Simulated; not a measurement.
# Be2H (doublet): wave-function methods side by side at distance Be1–Be2 = 1.715 Å, cc-pVDZ

Aim: climb from Hartree-Fock through coupled cluster and multireference methods for Be2H (doublet) at one geometry and basis, and see what each rung misses.

Program: an electronic-structure code, Gaussian basis. Level of theory: cc-pVDZ, core rule «outside noble gas», up to 2 orbitals frozen. These are calculated values, not measurements.

Plan: UHF; CCSD(T) on ROHF; CCSD(T) on UHF; BCCD(T) on ROHF; CISD as a restricted active space (open shells left free, so some higher excitations enter); CCSDT(Q) on ROHF; CCSDT(Q) on UHF; CASSCF and MRCISD+Q, 3 electrons in 3 orbitals; CASSCF and NEVPT2, 3 electrons in 3 orbitals; Full CI.

26 further runs of the same task are left out: 14 for a known fault of the program, 8 that didn't finish, 4 set aside as unsound or not needed. Runs told in other sessions of the task aren't counted.

## Step 1: The system

The geometry derives from a PBE0/def2-TZVP stationary point (not a proven minimum). One bond is set to the value named and the two fragments are kept rigid.

3 atoms, charge 0, spin multiplicity 2.

Atoms are counted from 1 here; the program's logs count them from 0.

Bond lengths: Be1–Be2 1.715 Å, Be1–H3 1.348 Å. Angles: Be2–Be1–H3 180.0°.

Geometry (Å):

```xyz
3
Be2H
Be    0.0000    0.0000    0.1222
Be    0.0000    0.0000   -1.5928
H     0.0000    0.0000    1.4707
```

In the tables R marks a restricted open-shell determinant and U an unrestricted one; 'pair' is the active space of 3 electrons in 3 orbitals; energies count from the table's Hartree-Fock row.

## Step 2: UHF

in.yaml reads:

```yaml
crystal:
  periodic: [false, false, false]
  atoms:
    - {symbol: Be, position_ang: [0.000000, 0.000000, 0.122171]}
    - {symbol: Be, position_ang: [0.000000, 0.000000, -1.592829]}
    - {symbol: H, position_ang: [0.000000, 0.000000, 1.470657]}
basis:
  gaussian: {orbitals: cc-pVDZ}
magnetization: {spin_polarized: true, initial_magnetization: 1}
hamiltonian: {xc: hf}
output: {orbitals: {seedname: orbitals}}
```

Started as:

```sh
dft run in.yaml --threads 1 --pin off --events-out ev --progress --plain --max-ram 2393MiB
```

What it wrote:

```text
Functional definition: HF
  name "HF"
  cite "Fock, Z. Phys. 61, 126 (1930) doi:10.1007/BF01340294"
  parent pbe
  exchange = exact_x
  correlation = 0
370 factors; their error is unknown
mean field evaluation 1: about -807.5876 eV, gradient 7.5e0 eV
mean field evaluation 2: about -808.6135 eV, gradient 3.1e0 eV
mean field evaluation 4: about -808.8672 eV, gradient 3.9e-1 eV
mean field evaluation 8: about -808.8593 eV, gradient 5.6e-2 eV
mean field evaluation 16: about -808.8593 eV, gradient 3.0e-6 eV
mean field evaluation 32: about -808.4911 eV, gradient 1.3e0 eV
mean field evaluation 64: about -808.0526 eV, gradient 2.2e0 eV
mean field evaluation 96: about -804.1181 eV, gradient 5.4e-2 eV
mean field -808.85933659 eV, -29.7250323553 hartree, gradient 3.0e-6 eV, S^2 0.752431; 4 other end points of the search recorded, 0 dependent functions left out
reference -808.85933659 eV, -29.7250323553 hartree; 5, 4 occupied and 28, 29 virtual orbitals, 370 factors
Total energy: -808.85933659 eV, -29.7250323553 hartree
```

Run time: 0.21 s. Hardware: 1 thread of AMD EPYC 7B13, shared host.

From the report: ⟨S²⟩ of the determinant 0.752 (pure doublet: 0.75).

## Step 3: CCSD(T) on ROHF

in.yaml, as its differences from that of step 2:

```diff
@@ -8,4 +8,3 @@
   gaussian: {orbitals: cc-pVDZ}
-magnetization: {spin_polarized: true, initial_magnetization: 1}
-hamiltonian: {xc: hf}
-output: {orbitals: {seedname: orbitals}}
+magnetization: {spin_polarized: false, initial_magnetization: 1}
+correlation: {method: ccsd_t, electrons: outside_noble_gas}
```

Launched as before.

What it wrote:

```text
Functional definition: HF
  name "HF"
  cite "Fock, Z. Phys. 61, 126 (1930) doi:10.1007/BF01340294"
  parent pbe
  exchange = exact_x
  correlation = 0
302 factors; integrals over basis functions are off by at most 1.2e-3 eV
mean field evaluation 1: about -807.4987 eV, gradient 8.8e0 eV
mean field evaluation 2: about -807.5567 eV, gradient 9.0e0 eV
mean field evaluation 4: about -808.8325 eV, gradient 7.5e-1 eV
mean field evaluation 8: about -808.8444 eV, gradient 1.4e-1 eV
mean field evaluation 16: about -808.5794 eV, gradient 3.1e0 eV
mean field evaluation 32: about -808.1538 eV, gradient 4.8e-1 eV
mean field evaluation 64: about -808.1166 eV, gradient 2.2e-1 eV
mean field evaluation 96: about -808.8448 eV, gradient 4.0e-2 eV
mean field -808.84482114 eV, -29.7244989220 hartree, gradient 5.6e-7 eV, S^2 0.750000; 6 other end points of the search recorded, 0 dependent functions left out
mean field evaluation 128: about -808.8580 eV, gradient 6.7e-2 eV
mean field evaluation 160: about -808.1985 eV, gradient 2.8e-1 eV
determinant -808.84482114 eV, -29.7244989220 hartree, with singles and doubles -811.10084472 eV, -29.8074062594 hartree
determinant -808.10642178 eV, -29.6973632462 hartree, with singles and doubles -810.61256621 eV, -29.7894623552 hartree
determinant -808.84482114 eV, -29.7244989220 hartree, with singles and doubles -811.08489600 eV, -29.8068201548 hartree
determinant -808.10642178 eV, -29.6973632462 hartree, with singles and doubles -810.58465898 eV, -29.7884367834 hartree
2 core orbitals not correlated: weight in the atoms' cores, before any rotation towards them, 1.000 or more for the frozen orbitals, at most 0.000 for the correlated occupied ones
reference -808.84482114 eV, -29.7244989220 hartree; 3, 2 occupied and 28, 29 virtual orbitals, 302 factors
second order -1.55737181 eV of doubles, -0.00754753 eV of singles
cycle   1  -2.24007518 eV  change   -3.2e-7 eV  update   1.3e-6
perturbative correction -0.03840866 eV, -0.0014114924 hartree
Total energy: -811.12330498 eV, -29.8082316589 hartree
```

It took 0.94 s on 1 thread of AMD EPYC 7B13, shared host.

From the report: correlation -2.2785 eV; T1 0.019; largest double amplitude 0.06.

## Step 4: CCSD(T) on UHF

in.yaml, as its differences from that of step 3:

```diff
@@ -8,3 +8,3 @@
   gaussian: {orbitals: cc-pVDZ}
-magnetization: {spin_polarized: false, initial_magnetization: 1}
+magnetization: {spin_polarized: true, initial_magnetization: 1}
 correlation: {method: ccsd_t, electrons: outside_noble_gas}
```

Same command.

What it wrote:

```text
Functional definition: HF
  name "HF"
  cite "Fock, Z. Phys. 61, 126 (1930) doi:10.1007/BF01340294"
  parent pbe
  exchange = exact_x
  correlation = 0
302 factors; integrals over basis functions are off by at most 1.2e-3 eV
mean field evaluation 1: about -807.4762 eV, gradient 7.5e0 eV
mean field evaluation 2: about -807.5349 eV, gradient 7.6e0 eV
mean field evaluation 4: about -808.8225 eV, gradient 1.0e0 eV
mean field evaluation 8: about -808.8593 eV, gradient 5.9e-4 eV
mean field evaluation 16: about -808.7521 eV, gradient 1.1e-1 eV
mean field evaluation 32: about -808.6879 eV, gradient 2.8e0 eV
mean field evaluation 64: about -808.1488 eV, gradient 1.1e0 eV
mean field evaluation 96: about -808.1191 eV, gradient 1.0e0 eV
mean field evaluation 128: about -808.2007 eV, gradient 1.8e-2 eV
mean field -808.85928350 eV, -29.7250304040 hartree, gradient 7.5e-6 eV, S^2 0.752431; 8 other end points of the search recorded, 0 dependent functions left out
determinant -808.85928350 eV, -29.7250304040 hartree, with singles and doubles -811.10389569 eV, -29.8075183806 hartree
determinant -808.20072337 eV, -29.7008287657 hartree, with singles and doubles -810.60008757 eV, -29.7890037736 hartree
determinant -808.85928350 eV, -29.7250304040 hartree, with singles and doubles -811.08616059 eV, -29.8068666276 hartree
determinant -808.20072337 eV, -29.7008287657 hartree, with singles and doubles -810.57991890 eV, -29.7882625889 hartree
2 core orbitals not correlated: weight in the atoms' cores, before any rotation towards them, 1.000 or more for the frozen orbitals, at most 0.000 for the correlated occupied ones
reference -808.85928350 eV, -29.7250304040 hartree; 3, 2 occupied and 28, 29 virtual orbitals, 302 factors
second order -1.55575727 eV of doubles, -0.00000000 eV of singles
cycle   1  -2.22687744 eV  change   -3.5e-7 eV  update   1.2e-6
perturbative correction -0.03753594 eV, -0.0013794202 hartree
Total energy: -811.12369688 eV, -29.8082460608 hartree
```

Run time: 0.84 s. Hardware: 1 thread of AMD EPYC 7B13, shared host.

From the report: ⟨S²⟩ of the determinant 0.752 (pure doublet: 0.75); correlation -2.2644 eV; T1 0.014; largest double amplitude 0.06.

## Step 5: BCCD(T) on ROHF

in.yaml, as its differences from that of step 4:

```diff
@@ -8,3 +8,3 @@
   gaussian: {orbitals: cc-pVDZ}
-magnetization: {spin_polarized: true, initial_magnetization: 1}
-correlation: {method: ccsd_t, electrons: outside_noble_gas}
+magnetization: {spin_polarized: false, initial_magnetization: 1}
+correlation: {method: bccd_t, electrons: outside_noble_gas}
```

Launched as before.

What it wrote:

```text
Functional definition: HF
  name "HF"
  cite "Fock, Z. Phys. 61, 126 (1930) doi:10.1007/BF01340294"
  parent pbe
  exchange = exact_x
  correlation = 0
302 factors; integrals over basis functions are off by at most 1.2e-3 eV
mean field evaluation 1: about -807.4987 eV, gradient 8.8e0 eV
mean field evaluation 2: about -807.5567 eV, gradient 9.0e0 eV
mean field evaluation 4: about -808.8325 eV, gradient 7.5e-1 eV
mean field evaluation 8: about -808.8444 eV, gradient 1.4e-1 eV
mean field evaluation 16: about -808.5794 eV, gradient 3.1e0 eV
mean field evaluation 32: about -808.1538 eV, gradient 4.8e-1 eV
mean field evaluation 64: about -808.1166 eV, gradient 2.2e-1 eV
mean field evaluation 96: about -808.8448 eV, gradient 4.0e-2 eV
mean field -808.84482114 eV, -29.7244989220 hartree, gradient 5.6e-7 eV, S^2 0.750000; 6 other end points of the search recorded, 0 dependent functions left out
mean field evaluation 128: about -808.8580 eV, gradient 6.7e-2 eV
mean field evaluation 160: about -808.1985 eV, gradient 2.8e-1 eV
determinant -808.84482114 eV, -29.7244989220 hartree, with singles and doubles -811.10084472 eV, -29.8074062594 hartree
determinant -808.10642178 eV, -29.6973632462 hartree, with singles and doubles -810.61256621 eV, -29.7894623552 hartree
determinant -808.84482114 eV, -29.7244989220 hartree, with singles and doubles -811.08489600 eV, -29.8068201548 hartree
determinant -808.10642178 eV, -29.6973632462 hartree, with singles and doubles -810.58465898 eV, -29.7884367834 hartree
2 core orbitals not correlated: weight in the atoms' cores, before any rotation towards them, 1.000 or more for the frozen orbitals, at most 0.000 for the correlated occupied ones
reference -808.84482114 eV, -29.7244989220 hartree; 3, 2 occupied and 28, 29 virtual orbitals, 302 factors
second order -1.55737181 eV of doubles, -0.00754753 eV of singles
cycle   1  -2.24146381 eV  change   -1.4e-3 eV  update   2.1e-3
cycle   2  -2.24038530 eV  change    1.1e-3 eV  update   8.7e-4
cycle   3  -2.24037512 eV  change    1.0e-5 eV  update   3.3e-4
cycle   4  -2.24050418 eV  change   -1.3e-4 eV  update   1.2e-4
cycle   5  -2.24053707 eV  change   -3.3e-5 eV  update   4.7e-5
cycle   6  -2.24054419 eV  change   -7.1e-6 eV  update   1.9e-5
cycle   7  -2.24054832 eV  change   -4.1e-6 eV  update   9.1e-6
cycle   8  -2.24054902 eV  change   -7.0e-7 eV  update   3.7e-6
perturbative correction -0.03811528 eV, -0.0014007109 hartree
Total energy: -811.12348544 eV, -29.8082382908 hartree
```

Wall time 1 s (1 thread of AMD EPYC 7B13, shared host).

From the report: correlation -2.2787 eV; largest double amplitude 0.06.

## Step 6: CISD as a restricted active space (open shells left free, so some higher excitations enter)

in.yaml, as its differences from that of step 5:

```diff
@@ -9,2 +9,2 @@
 magnetization: {spin_polarized: false, initial_magnetization: 1}
-correlation: {method: bccd_t, electrons: outside_noble_gas}
+correlation: {active_space: {ras: {orbitals: [2, 1, 28], electrons: 5, max_holes: 2, max_particles: 2}, fixed_orbitals: true}}
```

Same command.

What it wrote:

```text
Functional definition: HF
  name "HF"
  cite "Fock, Z. Phys. 61, 126 (1930) doi:10.1007/BF01340294"
  parent pbe
  exchange = exact_x
  correlation = 0
302 factors; integrals over basis functions are off by at most 1.2e-3 eV
mean field evaluation 1: about -807.4987 eV, gradient 8.8e0 eV
mean field evaluation 2: about -807.5567 eV, gradient 9.0e0 eV
mean field evaluation 4: about -808.8325 eV, gradient 7.5e-1 eV
mean field evaluation 8: about -808.8444 eV, gradient 1.4e-1 eV
mean field evaluation 16: about -808.0872 eV, gradient 1.7e0 eV
mean field evaluation 32: about -808.8313 eV, gradient 5.2e-1 eV
mean field -808.84482114 eV, -29.7244989220 hartree, gradient 5.6e-7 eV, S^2 0.750000; 6 other end points of the search recorded, 0 dependent functions left out
reference -808.84482114 eV, -29.7244989220 hartree; 5, 4 occupied and 28, 29 virtual orbitals, 302 factors
state -811.01096272 eV, -29.8041031570 hartree
Total energy: -811.01096272 eV, -29.8041031570 hartree
```

Run time: 0.51 s. Hardware: 1 thread of AMD EPYC 7B13, shared host.

From the report: 2,741 determinants.

## Step 7: CCSDT(Q) on ROHF

in.yaml, as its differences from that of step 6:

```diff
@@ -9,2 +9,2 @@
 magnetization: {spin_polarized: false, initial_magnetization: 1}
-correlation: {active_space: {ras: {orbitals: [2, 1, 28], electrons: 5, max_holes: 2, max_particles: 2}, fixed_orbitals: true}}
+correlation: {method: ccsdt_q, electrons: outside_noble_gas}
```

Same command.

What it wrote:

```text
Functional definition: HF
  name "HF"
  cite "Fock, Z. Phys. 61, 126 (1930) doi:10.1007/BF01340294"
  parent pbe
  exchange = exact_x
  correlation = 0
560 factors; integrals over basis functions are off by at most 2.2e-7 eV
mean field evaluation 1: about -807.5216 eV, gradient 8.8e0 eV
mean field evaluation 2: about -807.5665 eV, gradient 9.0e0 eV
mean field evaluation 4: about -808.8325 eV, gradient 7.5e-1 eV
mean field evaluation 8: about -808.8449 eV, gradient 1.1e-3 eV
mean field evaluation 16: about -808.8448 eV, gradient 6.8e-2 eV
mean field evaluation 32: about -808.8316 eV, gradient 4.4e-1 eV
mean field evaluation 64: about -808.1065 eV, gradient 4.6e-4 eV
mean field evaluation 96: about -808.1011 eV, gradient 5.6e-1 eV
mean field -808.84486521 eV, -29.7245005417 hartree, gradient 8.1e-6 eV, S^2 0.750000; 6 other end points of the search recorded, 0 dependent functions left out
mean field evaluation 128: about -808.8581 eV, gradient 5.8e-2 eV
determinant -808.84486521 eV, -29.7245005417 hartree, with singles and doubles -811.10091241 eV, -29.8074087471 hartree
determinant -808.10647940 eV, -29.6973653637 hartree, with singles and doubles -810.61264747 eV, -29.7894653415 hartree
determinant -808.84486521 eV, -29.7245005417 hartree, with singles and doubles -811.08495520 eV, -29.8068223304 hartree
determinant -808.10647940 eV, -29.6973653637 hartree, with singles and doubles -810.58473107 eV, -29.7884394329 hartree
mean field evaluation 160: about -808.8199 eV, gradient 1.4e0 eV
2 core orbitals not correlated: weight in the atoms' cores, before any rotation towards them, 1.000 or more for the frozen orbitals, at most 0.000 for the correlated occupied ones
reference -808.84486521 eV, -29.7245005417 hartree; 3, 2 occupied and 28, 29 virtual orbitals, 560 factors
second order -1.55739706 eV of doubles, -0.00754764 eV of singles
cycle   1  -1.99145563 eV  change   -4.3e-1 eV  update   6.7e-2
cycle   2  -2.26817640 eV  change   -2.8e-1 eV  update   3.4e-2
cycle   3  -2.28860432 eV  change   -2.0e-2 eV  update   1.1e-2
cycle   4  -2.29380875 eV  change   -5.2e-3 eV  update   3.8e-3
cycle   5  -2.29325381 eV  change    5.5e-4 eV  update   2.0e-3
cycle   6  -2.29306436 eV  change    1.9e-4 eV  update   9.2e-4
cycle   7  -2.29366727 eV  change   -6.0e-4 eV  update   4.6e-4
cycle   8  -2.29384912 eV  change   -1.8e-4 eV  update   2.3e-4
cycle   9  -2.29365948 eV  change    1.9e-4 eV  update   9.1e-5
cycle  10  -2.29370939 eV  change   -5.0e-5 eV  update   3.8e-5
cycle  11  -2.29370970 eV  change   -3.1e-7 eV  update   1.5e-5
cycle  12  -2.29371407 eV  change   -4.4e-6 eV  update   6.0e-6
cycle  13  -2.29371064 eV  change    3.4e-6 eV  update   2.8e-6
cycle  14  -2.29370893 eV  change    1.7e-6 eV  update   1.1e-6
cycle  15  -2.29370940 eV  change   -4.8e-7 eV  update   5.1e-7
cycle  16  -2.29370970 eV  change   -3.0e-7 eV  update   2.4e-7
perturbative correction -0.00105977 eV, -0.0000389458 hartree
Total energy: -811.13963467 eV, -29.8088317641 hartree
```

Wall time 3 s (1 thread of AMD EPYC 7B13, shared host).

From the report: correlation -2.2948 eV; T1 0.020; largest double amplitude 0.07.

## Step 8: CCSDT(Q) on UHF

in.yaml, as its differences from that of step 7:

```diff
@@ -8,3 +8,3 @@
   gaussian: {orbitals: cc-pVDZ}
-magnetization: {spin_polarized: false, initial_magnetization: 1}
+magnetization: {spin_polarized: true, initial_magnetization: 1}
 correlation: {method: ccsdt_q, electrons: outside_noble_gas}
```

The command is unchanged.

What it wrote:

```text
Functional definition: HF
  name "HF"
  cite "Fock, Z. Phys. 61, 126 (1930) doi:10.1007/BF01340294"
  parent pbe
  exchange = exact_x
  correlation = 0
560 factors; integrals over basis functions are off by at most 2.2e-7 eV
mean field evaluation 1: about -807.4995 eV, gradient 7.5e0 eV
mean field evaluation 2: about -807.5448 eV, gradient 7.6e0 eV
mean field evaluation 4: about -808.8227 eV, gradient 1.0e0 eV
mean field evaluation 8: about -808.8593 eV, gradient 5.3e-4 eV
mean field evaluation 16: about -808.7783 eV, gradient 1.1e-1 eV
mean field evaluation 32: about -808.8528 eV, gradient 3.1e-1 eV
mean field evaluation 64: about -808.1642 eV, gradient 8.3e-1 eV
mean field evaluation 96: about -808.1757 eV, gradient 3.4e-1 eV
mean field evaluation 128: about -808.2008 eV, gradient 6.0e-3 eV
mean field -808.85932782 eV, -29.7250320327 hartree, gradient 3.5e-6 eV, S^2 0.752431; 8 other end points of the search recorded, 0 dependent functions left out
determinant -808.85932782 eV, -29.7250320327 hartree, with singles and doubles -811.10396404 eV, -29.8075208926 hartree
determinant -808.20078444 eV, -29.7008310101 hartree, with singles and doubles -810.60016603 eV, -29.7890066570 hartree
determinant -808.85932782 eV, -29.7250320327 hartree, with singles and doubles -811.08621992 eV, -29.8068688081 hartree
determinant -808.20078444 eV, -29.7008310101 hartree, with singles and doubles -810.57999024 eV, -29.7882652105 hartree
2 core orbitals not correlated: weight in the atoms' cores, before any rotation towards them, 1.000 or more for the frozen orbitals, at most 0.000 for the correlated occupied ones
reference -808.85932782 eV, -29.7250320327 hartree; 3, 2 occupied and 28, 29 virtual orbitals, 560 factors
second order -1.55578269 eV of doubles, -0.00000000 eV of singles
cycle   1  -1.98095724 eV  change   -4.3e-1 eV  update   6.7e-2
cycle   2  -2.25558281 eV  change   -2.7e-1 eV  update   3.3e-2
cycle   3  -2.27460194 eV  change   -1.9e-2 eV  update   9.9e-3
cycle   4  -2.27955079 eV  change   -4.9e-3 eV  update   3.6e-3
cycle   5  -2.27902092 eV  change    5.3e-4 eV  update   1.9e-3
cycle   6  -2.27883982 eV  change    1.8e-4 eV  update   8.8e-4
cycle   7  -2.27940137 eV  change   -5.6e-4 eV  update   4.3e-4
cycle   8  -2.27955823 eV  change   -1.6e-4 eV  update   2.1e-4
cycle   9  -2.27938217 eV  change    1.8e-4 eV  update   8.6e-5
cycle  10  -2.27943039 eV  change   -4.8e-5 eV  update   3.6e-5
cycle  11  -2.27943037 eV  change    2.4e-8 eV  update   1.5e-5
cycle  12  -2.27943426 eV  change   -3.9e-6 eV  update   5.7e-6
cycle  13  -2.27943039 eV  change    3.9e-6 eV  update   2.6e-6
cycle  14  -2.27942898 eV  change    1.4e-6 eV  update   9.4e-7
cycle  15  -2.27942944 eV  change   -4.6e-7 eV  update   4.5e-7
cycle  16  -2.27942971 eV  change   -2.7e-7 eV  update   2.0e-7
perturbative correction -0.00104256 eV, -0.0000383135 hartree
Total energy: -811.13980009 eV, -29.8088378430 hartree
```

Wall time 2.9 s (1 thread of AMD EPYC 7B13, shared host).

From the report: ⟨S²⟩ of the determinant 0.752 (pure doublet: 0.75); correlation -2.2805 eV; T1 0.015; largest double amplitude 0.07.

## Step 9: CASSCF and MRCISD+Q, 3 electrons in 3 orbitals

in.yaml, as its differences from that of step 8:

```diff
@@ -8,3 +8,3 @@
   gaussian: {orbitals: cc-pVDZ}
-magnetization: {spin_polarized: true, initial_magnetization: 1}
-correlation: {method: ccsdt_q, electrons: outside_noble_gas}
+magnetization: {spin_polarized: false, initial_magnetization: 1}
+correlation: {method: fic_mrcisd_q, electrons: outside_noble_gas, active_space: {window: {electrons: 3, orbitals: 3}}}
```

The command is unchanged.

What it wrote:

```text
Functional definition: HF
  name "HF"
  cite "Fock, Z. Phys. 61, 126 (1930) doi:10.1007/BF01340294"
  parent pbe
  exchange = exact_x
  correlation = 0
302 factors; integrals over basis functions are off by at most 1.2e-3 eV
mean field evaluation 1: about -807.4987 eV, gradient 8.8e0 eV
mean field evaluation 2: about -807.5567 eV, gradient 9.0e0 eV
mean field evaluation 4: about -808.8325 eV, gradient 7.5e-1 eV
mean field evaluation 8: about -808.8444 eV, gradient 1.4e-1 eV
mean field evaluation 16: about -808.0872 eV, gradient 1.7e0 eV
mean field evaluation 32: about -808.8313 eV, gradient 5.2e-1 eV
mean field -808.84482114 eV, -29.7244989220 hartree, gradient 5.6e-7 eV, S^2 0.750000; 6 other end points of the search recorded, 0 dependent functions left out
reference -808.84482114 eV, -29.7244989220 hartree; 5, 4 occupied and 28, 29 virtual orbitals, 302 factors
state -809.28115430 eV, -29.7405338700 hartree
contracted CI cycle   1: correlation 0.00000000 eV, 0.0000000000 hartree, residual 8.66e0 eV
contracted CI cycle   2: correlation -1.62831575 eV, -0.0598395002 hartree, residual 1.88e0 eV
contracted CI cycle   3: correlation -1.72682302 eV, -0.0634595756 hartree, residual 6.97e-1 eV
contracted CI cycle   4: correlation -1.74240996 eV, -0.0640323851 hartree, residual 2.80e-1 eV
contracted CI cycle   5: correlation -1.74457249 eV, -0.0641118564 hartree, residual 1.03e-1 eV
contracted CI cycle   6: correlation -1.74490094 eV, -0.0641239270 hartree, residual 4.07e-2 eV
contracted CI cycle   7: correlation -1.74495184 eV, -0.0641257974 hartree, residual 1.63e-2 eV
contracted CI cycle   8: correlation -1.74496018 eV, -0.0641261037 hartree, residual 6.19e-3 eV
contracted CI cycle   9: correlation -1.74496122 eV, -0.0641261421 hartree, residual 2.30e-3 eV
contracted CI cycle  10: correlation -1.74496136 eV, -0.0641261473 hartree, residual 7.55e-4 eV
state -809.28115430 eV, -29.7405338700 hartree; corrected -811.13067883 eV, -29.8085026429 hartree
Total energy: -811.13067883 eV, -29.8085026429 hartree
```

Wall time 0.54 s (1 thread of AMD EPYC 7B13, shared host).

From the report: 4 determinants; active occupations 1.94, 1.00, 0.06.

(Continued in part 2 of 2.)
